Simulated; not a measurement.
BaTiO3:

```
Ba Ti O
1.0
     3.99980    0.00000    0.00000
     0.00000    3.99980    0.00000
     0.00000    0.00000    8.03600
Ba Ti O
2 2 6
Direct
  0.99933 0.00149 0.00206
  0.00067 0.99851 0.49794
  0.48935 0.49786 0.23992
  0.51065 0.50214 0.74208
  0.50279 0.50210 0.01077
  0.49721 0.49790 0.50523
  0.50567 0.00168 0.25810
  0.49433 0.99832 0.75690
  0.00777 0.49971 0.26264
  0.99223 0.50029 0.75236
```

Base run:

```yaml
Program: an electronic-structure code
Functional: LDA
Potentials_or_basis: built-in PAW
Cutoff: 420 eV
Density_cutoff: 1680 eV
k_mesh: 7 × 7 × 4
Occupations: fermi-dirac, width 0.05 eV
Spin: no spin polarisation
```

Its results: band gap on the k mesh 1.97 eV; pressure -8.0 GPa; largest force 1.015 eV/Å.

**Question.** The run is repeated on the same cell with these changes: functional from LDA to r2SCAN; cutoff from 420 eV to 500 eV; density cutoff from 1680 eV to 2000 eV; spin from no spin polarisation to spin-orbit coupling, no magnetisation; potential files from those of the base run to others of the same set. What comes out?

**Answer.** Band gap on the k mesh 2.40 eV; pressure -0.1 GPa; largest force 1.022 eV/Å.

Several settings changed at once, so the effect can't be laid on one alone.

Caveats: the k mesh misses the band edges, so the gap on the mesh is wider than the one along the path; the PAW data sets come from PBE, with cores solved anew for the run's functional, which leaves a small shift of forces and pressure; forces of over 1 eV/Å show positions far from the minimum, so gaps and moduli don't describe the material at rest; spin-orbit coupling is left out, which moves the levels of the heavy elements (some runs).

Not every run made on this cell is shown here.

Wall time of the runs with 10 atoms in the input: LDA band structure, 20 s; r2SCAN band structure with spin-orbit coupling, 2.4 min. They ran on 4 threads of Intel Xeon 6975P-C (Granite Rapids). Launch command: `dft run input.yaml --threads 4 --pin off --max-ram 11264MiB --backend cpu --events-out ev --progress --plain --runs-dir out`. The times give a sense of scale, and aren't a controlled comparison. The hosts were shared, so the times are rough. The program was a development build.
